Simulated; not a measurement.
# Th2Ge3 (P-6m2): exact exchange against the cheap answer, part 3 of 4

How far do hybrid functionals move Th2Ge3 (P-6m2) from its cheap description, and at what price?

unnamed code; DFT at several levels, plane waves, PAW.

## (4) HSE06

File input.yaml:

```yaml
crystal:
  lattice:
    - [4.3081604847, 0.0, 0.0]
    - [-2.1540802423, 3.7309764233, 0.0]
    - [0.0, 0.0, 7.8998830116]
  atoms:
    - { symbol: Ge, position: [0.3333333333, 0.6666666667, 0.5] }
    - { symbol: Ge, position: [0.6666666667, 0.3333333333, 0.0] }
    - { symbol: Ge, position: [0.6666666667, 0.3333333333, 0.5] }
    - { symbol: Th, position: [0.0, 0.0, 0.2353687053] }
    - { symbol: Th, position: [0.0, 0.0, 0.7646312947] }
basis:
  ecutwfc: 420
  ecutrho_ratio: 4
kpoints:
  mp_grid: { grid: [6, 6, 2] }
hamiltonian:
  xc: hse06
scf:
  occupations: { method: gaussian, width: 0.05 }
  n_extra_bands: 15
output:
  forces: true
  stress: true
  eigenvalues: true
  populations: true
  hubbard: { sites: [{ species: Th, l: f }] }
  dos: { projected: true, de: 0.02 }
  write_density: true
  write_potential: true
  elf: true
  volumetric_format: npy
```

Command:

```bash
> dft run input.yaml --threads 8 --pin off --max-ram 12288MiB --backend cpu --events-out ev --progress --plain --runs-dir out
```

Output:

```text
Warning: output.stress: scf.convergence.dr2_threshold = 1e-7 eV (the SCF's general default) is looser than the 5e-10 eV advised for a printed stress (1e-10 eV for each atom of the cell: 5). What an SCF threshold leaves in a stress goes as its square root, and in the free energy as the threshold itself, and one threshold admits the most on a small cell: of the crystals measured, under no hybrid functional and no lock of the moments, on runs that ended without the residual-converged pass, on stresses that held no estimate of that error, the worst erred by over 100 MPa in a component at 1e-7 eV an atom and by under 5 at 1e-10. Set scf.convergence.dr2_threshold to 5e-10 eV or tighter. The threshold is an SCF's pass mark: one that does not reach it within its budget of iterations ends unconverged, or closes short of it on a stop that the run arms, and scf.convergence.dr2_threshold's page says what that costs each kind of run
Warning: output.stress: scf.exx.energy_threshold = 1e-6 eV is looser than the 5e-8 eV advised for a stress under a hybrid functional (1e-8 eV for each atom of the cell: 5). Every SCF of the exchange loop can meet its threshold on dr2 while the loop round them stops early: no threshold on dr2 bounds what that leaves in the stress. Set scf.exx.energy_threshold to 5e-8 eV or tighter. The threshold is the loop's pass mark: a loop that does not reach it within its budget of cycles ends unconverged, and scf.exx.energy_threshold's page has the law
Warning: RAYON_NUM_THREADS=8 ignored (pool sized by the plan → 8); use --threads N
Th: projections on atomic orbitals take those of the free atom [Xe 4f14 5d10] 5f0 6s2 6p6 6d2 7s2, of charge +0.00 (hamiltonian.pseudopotentials.projection_atoms); the dataset's partial waves leave at most 9.8e-5 of an orbital's norm unspanned inside its sphere
scf.n_extra_bands = 15 over 33 filled bands (N_el = 66.0): the run solves 48 bands
Engine: dft, aarch64-unknown-linux-gnu
Pseudopotentials: kind: paw
Pseudopotential: Ge, paw, valence charge 14, recommended cutoff 420 eV (normal), Ge.paw
Pseudopotential: Th, paw, valence charge 12, recommended cutoff 420 eV (normal), Th.paw
Functional definition: HSE06
  parameter a = 0.25
  parameter omega = 0.11/bohr
  exchange = pbe_x - a*pbe_x_sr(omega) + a*exact_x_sr(omega)
  correlation = pbe_c
Crystal: 5 atoms, lattice volume = 126.980 Å³
Basis set: ecut = 420 eV, 2409 PW (Γ), exchange–correlation on 60×60×108 points (8 copies of the dense FFT grid, shifted against one another)
Bands: 48, of which v1, the nominal top of the filled ones, is band 33 counted from 1 (32 counted from 0)
Symmetry: 12 space group operations
Space group: P-6m2 (ITA 187), of the structure as read, at distance tolerance 5.0e-5 Å
k-points: 14 of 72 (time reversal used)
Non-local potential: Ge, projectors of the file, l = 0: 2, l = 1: 2, l = 2: 3, l = 3: 1
Non-local potential: Th, projectors of the file, l = 0: 3, l = 1: 2, l = 2: 2, l = 3: 3
PAW form: soft (Blöchl's): semilocal exchange-correlation on the pseudo side does not see the compensation charge
PAW frozen core: Ge, regenerated for the run's functional, and the local potential with it (the file was generated under x = pbe(κ = 0.804, μ = 0.2195149727645171), c = pbe(β = 0.06672455060314922))
PAW frozen core: Th, regenerated for the run's functional, and the local potential with it (the file was generated under x = pbe(κ = 0.804, μ = 0.2195149727645171), c = pbe(β = 0.06672455060314922))
PAW one-centre angular grid: Ge, 590 points (default); XC on 64 Gauss nodes
PAW one-centre angular grid: Th, 590 points (default); XC on 64 Gauss nodes
Initial density: superposition of atomic densities (neutral atoms: chi_scale 0, normalization atom), corrected by the library's trained network
Initial wavefunctions: pseudopotential atomic-orbital guess
Functional: x = pbe(κ = 0.804, μ = 0.2195149727645171), c = pbe(β = 0.06672455060314922), warm-up for x = pbe(κ = 0.804, μ = 0.2195149727645171) + 0.25 (exact − pbe) at short range (hse, ω = 0.20786987370883472 Å⁻¹), c = pbe(β = 0.06672455060314922); HSE06 as pw.x's `hse` composes it (authors' and Libxc's form: `xc: wpbeh`)
SCF iter   1: F=—  HF=-39354.895542 eV  |F-HF|=—  |Δ(HF+E_count)|=         —  Δρ=4.85e-3  dr2=9.65e-2  ethr=1.77e-3  ⟨swp⟩=5.1  Hψ=2787  notcnv=0
preconditioner: auto → Kerker (q_TF=auto, 2.446 Å⁻¹)  [metal: Δε(μ)=0.043 eV  Ē_g=18.192 eV  σ=0.050 eV  W_gap=0.39  n_scr=36 (ndim 8)  ℏωp=25.9 eV  f_vac=0.000  D(μ)=3.61/eV (n_scr^D=22)]
SCF iter   2: F=—  HF=-39354.890404 eV  |F-HF|=—  |Δ(HF+E_count)|=   5.14e-3  Δρ=3.07e-3  dr2=4.60e-2  ethr=1.46e-4  ⟨swp⟩=2.3  Hψ=1317  notcnv=0
iter 3 solved again at ethr=1.54e-6 eV; its pass at ethr=6.97e-5 eV (dr2=1.01e-3 eV) is discarded
SCF iter   3: F=—  HF=-39354.887868 eV  |F-HF|=—  |Δ(HF+E_count)|=   2.54e-3  Δρ=1.25e-3  dr2=1.08e-3  ethr=1.54e-6  ⟨swp⟩=4.3  Hψ=3268  notcnv=0
SCF iter   4: F=—  HF=-39354.886605 eV  |F-HF|=—  |Δ(HF+E_count)|=   1.26e-3  Δρ=5.20e-4  dr2=3.79e-4  ethr=1.54e-6  ⟨swp⟩=3.0  Hψ=1457  notcnv=0
SCF iter   5: F=—  HF=-39354.886583 eV  |F-HF|=—  |Δ(HF+E_count)|=   2.22e-5  Δρ=1.60e-4  dr2=1.50e-4  ethr=5.74e-7  ⟨swp⟩=4.9  Hψ=1324  notcnv=0
SCF iter   6: F=—  HF=-39354.886566 eV  |F-HF|=—  |Δ(HF+E_count)|=   1.67e-5  Δρ=6.21e-5  dr2=2.19e-5  ethr=2.28e-7  ⟨swp⟩=3.5  Hψ=1210  notcnv=0
SCF iter   7: F=—  HF=-39354.886565 eV  |F-HF|=—  |Δ(HF+E_count)|=   6.35e-7  Δρ=3.58e-5  dr2=2.59e-6  ethr=3.31e-8  ⟨swp⟩=4.0  Hψ=1385  notcnv=0
SCF iter   8: F=—  HF=-39354.886564 eV  |F-HF|=—  |Δ(HF+E_count)|=   1.44e-6  Δρ=1.20e-5  dr2=2.15e-7  ethr=3.92e-9  ⟨swp⟩=4.3  Hψ=1597  notcnv=0
SCF iter   9: F=—  HF=-39354.886564 eV  |F-HF|=—  |Δ(HF+E_count)|=   2.61e-8  Δρ=3.75e-6  dr2=6.67e-8  ethr=3.26e-10  ⟨swp⟩=4.1  Hψ=1493  notcnv=0
[... 3 lines left out ...]
SCF 1 converged in 12 iterations: F = -39354.886564 eV  dr2 = 1.92e-10
Initial density: handed on by an earlier stage of this run
Initial wavefunctions: those handed on with the density
Functional: x = pbe(κ = 0.804, μ = 0.2195149727645171) + 0.25 (exact − pbe) at short range (hse, ω = 0.20786987370883472 Å⁻¹), c = pbe(β = 0.06672455060314922); HSE06 as pw.x's `hse` composes it (authors' and Libxc's form: `xc: wpbeh`)
Exchange kernel: α = 0.2500, screened, ω = 0.2079 Å⁻¹, Wigner–Seitz truncation, v(0) = 1042.3961 eV·Å³, q-mesh 6×6×2, nearest image of the exchange supercell L = 15.80 Å, pair-density grid 20×20×36, without the augmentation charges, whose exchange is taken in its separable form by FFT convolution over the k-point mesh (sized by the pseudopotential files, 25×25×54 at the most), smooth part of the exact exchange by density-matrix convolution
Frozen-core exchange: fock
[... 2 lines left out ...]
eigensolver tolerance schedule calibrated: the retry pair's looser diagonalisation under-reported the residual by θ = 0.48 (0.17/decade); ethr = c·dr2/N_el runs at the constant in force after the calibration composes with the one it found (an armed cap, an earlier calibration), c = 3.3e-2
preconditioner: auto → Kerker (q_TF=auto, 2.446 Å⁻¹)  [metal: Δε(μ)=0.057 eV  Ē_g=7.575 eV  σ=0.050 eV  W_gap=0.45  n_scr=36 (ndim 8)  ℏωp=14.7 eV  f_vac=0.000  D(μ)=2.54/eV (n_scr^D=22)]
[... 1 line left out ...]
preconditioner: auto → none  [insulator: Δε(μ)=0.066 eV  Ē_g=7.438 eV  σ=0.050 eV  W_gap=0.53  n_scr=36 (ndim 8)  ℏωp=14.7 eV  f_vac=0.000  D(μ)=3.11/eV (n_scr^D=22)]
[... 5 lines left out ...]
SCF iter   8: F=—  HF=-39362.447763 eV  |F-HF|=—  |Δ(HF+E_count)|=   4.61e-4  Δρ=1.73e-4  dr2=1.44e-4  ethr=8.32e-8  ⟨swp⟩=5.4  Hψ=2168  notcnv=0
SCF iter   9: F=—  HF=-39362.448508 eV  |F-HF|=—  |Δ(HF+E_count)|=   7.45e-4  Δρ=1.74e-4  dr2=4.99e-5  ethr=1.38e-8  ⟨swp⟩=5.8  Hψ=2642  notcnv=0
SCF iter  10: F=-39362.448492 eV  HF=-39362.448494 eV  |F-HF|=2.00e-6  |Δ(HF+E_count)|=   1.41e-5  Δρ=2.22e-5  dr2=7.38e-6  ethr=1.38e-8  ⟨swp⟩=4.6  Hψ=1591  notcnv=0
SCF 2 stopped early in 10 iterations: F = -39362.448492 eV  dr2 = 7.38e-6
  Residual-converged pass: ⟨swp⟩=4.0  Hψ=1830  notcnv=0  max |occ|·‖R‖ = 6.3e-6 eV (tolerance 6.7e-6 eV)  dr2=7.35e-6  dr2_onsite=4.94e-8  max |Δocc| = 2.3e-8
hybrid outer 1: dexx = +3.610e-2 eV, tail = 1.06e-4 eV
Exchange kernel: α = 0.2500, screened, ω = 0.2079 Å⁻¹, Wigner–Seitz truncation, v(0) = 1042.3961 eV·Å³, q-mesh 6×6×2, nearest image of the exchange supercell L = 15.80 Å, pair-density grid 20×20×36, without the augmentation charges, whose exchange is taken in its separable form by FFT convolution over the k-point mesh (sized by the pseudopotential files, 25×25×54 at the most), smooth part of the exact exchange by density-matrix convolution
Frozen-core exchange: fock
SCF iter   1: F=—  HF=-39362.449123 eV  |F-HF|=—  |Δ(HF+E_count)|=         —  Δρ=9.98e-5  dr2=2.07e-5  ethr=8.07e-7  ⟨swp⟩=7.8  Hψ=2058  notcnv=0
preconditioner: auto → none  [insulator: Δε(μ)=0.076 eV  Ē_g=7.251 eV  σ=0.050 eV  W_gap=0.66  n_scr=36 (ndim 8)  ℏωp=14.7 eV  f_vac=0.000  D(μ)=3.79/eV (n_scr^D=34)]
SCF iter   2: F=—  HF=-39362.449121 eV  |F-HF|=—  |Δ(HF+E_count)|=   2.34e-6  Δρ=1.80e-5  dr2=1.99e-6  ethr=2.51e-8  ⟨swp⟩=3.5  Hψ=1485  notcnv=0
SCF iter   3: F=—  HF=-39362.449126 eV  |F-HF|=—  |Δ(HF+E_count)|=   5.35e-6  Δρ=2.07e-5  dr2=9.39e-7  ethr=8.95e-10  ⟨swp⟩=6.2  Hψ=2367  notcnv=0
SCF iter   4: F=—  HF=-39362.449126 eV  |F-HF|=—  |Δ(HF+E_count)|=   4.85e-7  Δρ=1.11e-5  dr2=4.14e-7  ethr=8.95e-10  ⟨swp⟩=7.1  Hψ=1654  notcnv=0  defer=2
SCF iter   5: F=—  HF=-39362.449126 eV  |F-HF|=—  |Δ(HF+E_count)|=   4.87e-8  Δρ=1.69e-6  dr2=1.04e-8  ethr=5.78e-10  ⟨swp⟩=7.0  Hψ=1698  notcnv=0  defer=6
SCF iter   6: F=—  HF=-39362.449126 eV  |F-HF|=—  |Δ(HF+E_count)|=   7.28e-9  Δρ=1.04e-6  dr2=7.51e-9  ethr=6.74e-12  ⟨swp⟩=6.8  Hψ=2566  notcnv=0  defer=1
SCF iter   7: F=-39362.449126 eV  HF=-39362.449126 eV  |F-HF|=2.18e-10  |Δ(HF+E_count)|=  4.66e-10  Δρ=2.82e-7  dr2=2.39e-10  ethr=6.74e-12  ⟨swp⟩=6.6  Hψ=1647  notcnv=0  defer=19
SCF 3 converged in 7 iterations: F = -39362.449126 eV  dr2 = 2.39e-10
  Residual-converged pass: ⟨swp⟩=4.0  Hψ=1657  notcnv=0  max |occ|·‖R‖ = 2.6e-7 eV (tolerance 2.7e-7 eV)  dr2=2.25e-10  dr2_onsite=8.85e-11  max |Δocc| = 5.8e-12
hybrid outer 2: dexx = +8.913e-6 eV, tail = 5.72e-8 eV, Δε = 4.95e-3 eV (about 1.41e-4 eV left of the loop's levels), ΔF = 2.01e-4 eV/Å (tail 2.18e-4)
hybrid SCF converged: 2 outer / 17 inner (+12 warm-up), last move |dexx| = 8.91e-6 eV, tail = 5.72e-8 eV
Stability not checked: this state was not tested for a lower state beside it, because the functional holds exact exchange (a hybrid, or Hartree-Fock), whose exchange loop this test does not read (fock_operator; see scf.lower_state_search)
Free energy (F): -39362.449127 eV
Frozen-core exchange: fock
Harris-Foulkes:  -39362.449127 eV  (|F-HF|=2.18e-10)
Internal energy: -39362.444363 eV  (E = F + TS)
E sigma→0 (E₀):  -39362.446745 eV
Entropy (-TS):   -0.004763 eV (-0.953 meV/atom)
Fermi energy:    12.640366 eV
--- Per-component energies (eV) ---
  E_band       = -484.082021
  E_kinetic    = 778.451961
  E_local      = -8379.103472  (includes V_loc(G=0)·N_el)
  E_nonlocal   = 1565.430835
  E_hartree    = 3639.930727
  E_xc         = -799.763776
  E_vxc        = -442.591304  (∫ρ·V_xc dr)
  E_exx        = -208.183510  (= α·E_x^exact, valence–valence)
  E_paw        = -30157.437979  (= ΣΔE_a)
  E_vpaw       = -869.766443  (= ΣTr[D̂ρ^β])
  E_aug_tail   = 0.000932  (compensation charges beyond the density's cutoff)
  E_ewald      = -5800.173736
  E_core_change = -1.596345  (= ΣΔE_core)
  E_smearing   = -0.004763  (= −TS)
  E_closure    = -0.000001  (closes the sum)
  Σ components = -39362.449127   (vs F -39362.449127, Δ=0.00e0)
--- Forces (eV/Å), atoms counted from 1 ---
  atom   1  Ge     0.00000000     0.00000000     0.00000000
  atom   2  Ge     0.00000000     0.00000000     0.00000000
  atom   3  Ge     0.00000000    -0.00000000     0.00000000
  atom   4  Th     0.00000000    -0.00000000     0.06755949
  atom   5  Th     0.00000000    -0.00000000    -0.06755949
  max |Σ_I F_I| component: 1.25e-16 eV/Å
--- Stress (GPa, compression-positive) ---
       -1.608928      -0.000000       0.000000
       -0.000000      -1.608928       0.000000
        0.000000       0.000000      -0.005090
  P = ⅓ Tr σ = -1.0743 GPa (-10.743 kbar)
--- Band table (eV; the first three rows and the last of 14) ---
  k-point 0: bands = ["-30.1083", "-30.0748", "-15.4606", "-15.4606", "-15.3692", "-15.3511", "-15.3511", "-15.3371", "-15.3371", "-15.2412", "-15.2412", "-15.1819", "-13.7838", "-13.7838", "-13.7732", "-13.7732", "-13.7729", "-7.4530", "-6.6505", "-6.6505", "-6.5607", "-6.5607", "-6.5449", "-0.4658", "4.1549", "6.8695", "9.1861", "9.1861", "9.3601", "11.2549", "11.4024", "11.4024", "12.0339", "12.7182", "12.7182", "13.6376", "13.6376", "14.1024", "15.0018", "15.0615", "15.0615", "15.3436", "15.6824", "15.6824", "16.0522", "16.0522", "16.4034", "16.4222"]
  k-point 1: bands = ["-30.1014", "-30.0818", "-15.4606", "-15.4606", "-15.3692", "-15.3511", "-15.3511", "-15.3371", "-15.3371", "-15.2412", "-15.2412", "-15.1819", "-13.7838", "-13.7838", "-13.7732", "-13.7732", "-13.7729", "-7.1164", "-6.9531", "-6.6220", "-6.6220", "-6.5898", "-6.5898", "-0.2547", "3.6103", "8.3518", "9.2229", "9.2420", "9.2420", "9.7265", "11.5249", "11.5249", "12.2903", "12.2903", "13.2148", "13.7002", "13.8031", "14.0504", "14.0504", "15.1025", "15.1025", "15.1777", "15.1777", "15.6754", "16.0824", "16.0824", "16.4096", "16.4158"]
  k-point 2: bands = ["-30.1039", "-30.0706", "-15.4860", "-15.4810", "-15.3842", "-15.3546", "-15.3470", "-15.3087", "-15.2968", "-15.2459", "-15.2379", "-15.1851", "-13.7841", "-13.7838", "-13.7737", "-13.7722", "-13.7719", "-7.3974", "-6.8078", "-6.6824", "-6.6822", "-6.5826", "-6.5197", "-0.1389", "4.1490", "6.5817", "7.4011", "8.7858", "10.6885", "11.2923", "11.3072", "11.3865", "11.8736", "12.7519", "13.5461", "13.5709", "14.0218", "14.5737", "15.1078", "15.2505", "15.2695", "15.5086", "15.6245", "15.8323", "16.0725", "16.1253", "16.3720", "16.4702"]
  k-point 13: bands = ["-30.0818", "-30.0628", "-15.5764", "-15.4671", "-15.4259", "-15.3689", "-15.3104", "-15.2859", "-15.2238", "-15.2237", "-15.2216", "-15.2099", "-13.7863", "-13.7829", "-13.7713", "-13.7710", "-13.7698", "-7.0056", "-6.9750", "-6.9524", "-6.9454", "-6.9284", "-6.7077", "2.2266", "2.2477", "4.5484", "6.9982", "9.6232", "10.0332", "10.3794", "10.7117", "10.7689", "12.9127", "14.3390", "14.5657", "14.6074", "15.0578", "15.4320", "15.6060", "15.6528", "15.7329", "15.8596", "15.9197", "16.1277", "16.1825", "16.2311", "16.4112", "17.0112"]
--- Löwdin populations: 5 sites ---
  site symbol       q [e]
     0     Ge     14.1334
     1     Ge     14.4914
     2     Ge     14.0804
     3     Th     11.5820
     4     Th     11.5820
  spilling = 0.001981 (of n_electrons = 66.000000)
--- Occupation matrices: 2 shells (Löwdin-built; ε = 2.00e-2, provisional) ---
  Th3 f_5F: site group C3v (3m)
  Th3 f_5F -      Tr n = 0.1936  λ = 0.015 0.015 0.028 0.028 0.032 0.039 0.039  [7× z3 0.14 E(0.57)]
  Th4 f_5F: site group C3v (3m)
  Th4 f_5F -      Tr n = 0.1936  λ = 0.015 0.015 0.028 0.028 0.032 0.039 0.039  [7× z3 0.14 E(0.57)]
  Tr n, λ and their labels are of the run-group-symmetrised matrices; stabiliser: 24 of 24 elements of G0×{1,Θ} (closed), max defect 2.5e-16 at τ = 4.2e-3
```

Wall time 31 s (8 threads of Arm Neoverse V1, shared host); peak memory 2.5 GiB.

Read off: volume 25.396 Å³/atom, pressure -1.07 GPa, metallic.

States per cell in windows of 1 eV (zero at the Fermi level), total and by projection:

| from | to | total | Th 5f | Th 6d | Ge 4p |
| --- | --- | --- | --- | --- | --- |
| -7 | -6 | 0.25 | 0.01 | 0.03 | 0.09 |
| -6 | -5 | 0.77 | 0.01 | 0.09 | 0.52 |
| -5 | -4 | 1.71 | 0.04 | 0.28 | 1.18 |
| -4 | -3 | 1.67 | 0.03 | 0.44 | 0.98 |
| -3 | -2 | 3.45 | 0.09 | 1.34 | 1.68 |
| -2 | -1 | 3.30 | 0.18 | 1.33 | 1.43 |
| -1 | 0 | 3.17 | 0.34 | 1.20 | 1.34 |
| 0 | 1 | 1.54 | 0.31 | 0.58 | 0.44 |
| 1 | 2 | 4.47 | 1.41 | 2.02 | 0.52 |
| 2 | 3 | 8.20 | 5.45 | 1.69 | 0.44 |

Below -7 eV the file holds 3.6 more states, down to its end at -10 eV.

Density in a lattice plane of the grid's cell (edges 4.31 and 7.90 Å, at 0.333 of the third edge), which holds Ge.

Ten even steps from ' ' (0.08 e/Å³) to '@' (44.04 e/Å³):
```
                  ....      
                            
                            
                            
                            
                            
                            
                            
                  ....      
                ::@@##..    
                  ....      
                            
                            
                            
                            
                            
                            
                            
                  ....      
                ::@@##..    
```
Columns run along the first of these edges and rows up along the second, over one cell in 14 and 20 even steps from the bottom left corner. Atoms in the plane (fractional): Ge at (0.67, 0.00), Ge at (0.67, 0.50).

ELF in the same plane.

Values, 12 rows by 6 columns:
```
0.44 0.10 0.44 0.47 0.27 0.48
0.16 0.22 0.16 0.53 0.62 0.52
0.17 0.47 0.16 0.18 0.32 0.18
0.15 0.19 0.15 0.46 0.64 0.45
0.37 0.33 0.38 0.44 0.29 0.44
0.47 0.42 0.47 0.29 0.16 0.29
0.37 0.33 0.38 0.44 0.29 0.44
0.15 0.19 0.15 0.46 0.64 0.45
0.17 0.47 0.16 0.18 0.32 0.18
0.16 0.22 0.16 0.53 0.62 0.52
0.44 0.10 0.44 0.47 0.27 0.48
0.63 0.23 0.62 0.31 0.15 0.31
```
Columns run along the first of these edges and rows up along the second, over one cell in 6 and 12 even steps from the bottom left corner. Atoms in the plane (fractional): Ge at (0.67, 0.00), Ge at (0.67, 0.50).

Both are smooth fields of the valence electrons: close to the nuclei they are not physical.

Outside the cores ELF peaks at 0.78 beside Ge, off the lines to its neighbours, 1.4 Å from Ge; 0.53 on the Ge–Ge line, 1.3 Å from Ge.

ELF in the plane through atom 2 (Ge) and two of its nearest Th neighbours, 7.2 Å on a side, that atom in the middle and its first bond to the right.

Ten even steps from ' ' (0.01) to '@' (0.82):
```
==::..::==**##==::**@@%%****@@@@++..::====--..  ..
::      ::++##++==%%@@--    ++@@##::::++++--      
--      --++##++--%%@@**  ..##@@##::--****==::....
++==--==++**##==::==%%@@@@@@@@%%--..::**##**++====
####****####**--....--++##**++::....::==++****++++
++**##**++==--::::----====----::::......::::::::::
..------::....--++############**++::....::==++==--
........  ..::==####++++==++++####--..--%%@@@@@@@@
::::::......--**##++--..  ..--++##==--##@@##--==@@
++++==::..::==####++::  ..  ::++##++==%%@@::    ++
%%##==::....--**##++--..  ..--**##++--##@@##--==@@
##**--........--**##++======++####==::--##@@@@@@@@
**--::::::::::::::++##########**++--....::==++++--
--::::==**##++--..::==++**++==--::::--====++++==--
::..::++%%%%##++::....::::::......--**######**####
::..::==**##**==::..........  ..::++##**++==--==++
::::..::------::::::----::....::==**##++--      --
::::::......::::==++****==::..::==####++::  ..  ::
::::--------==++**##%%##==::....::++##**==::..::==
```
Atoms in the plane (Å from the middle): Ge (-3.0, 3.1), Ge (3.4, 3.2), Th (0.1, 3.1), Ge (0.0, 0.0), Th (3.1, 0.0), Ge (3.0, -3.1).

(Part 3 of 4 ends here.)
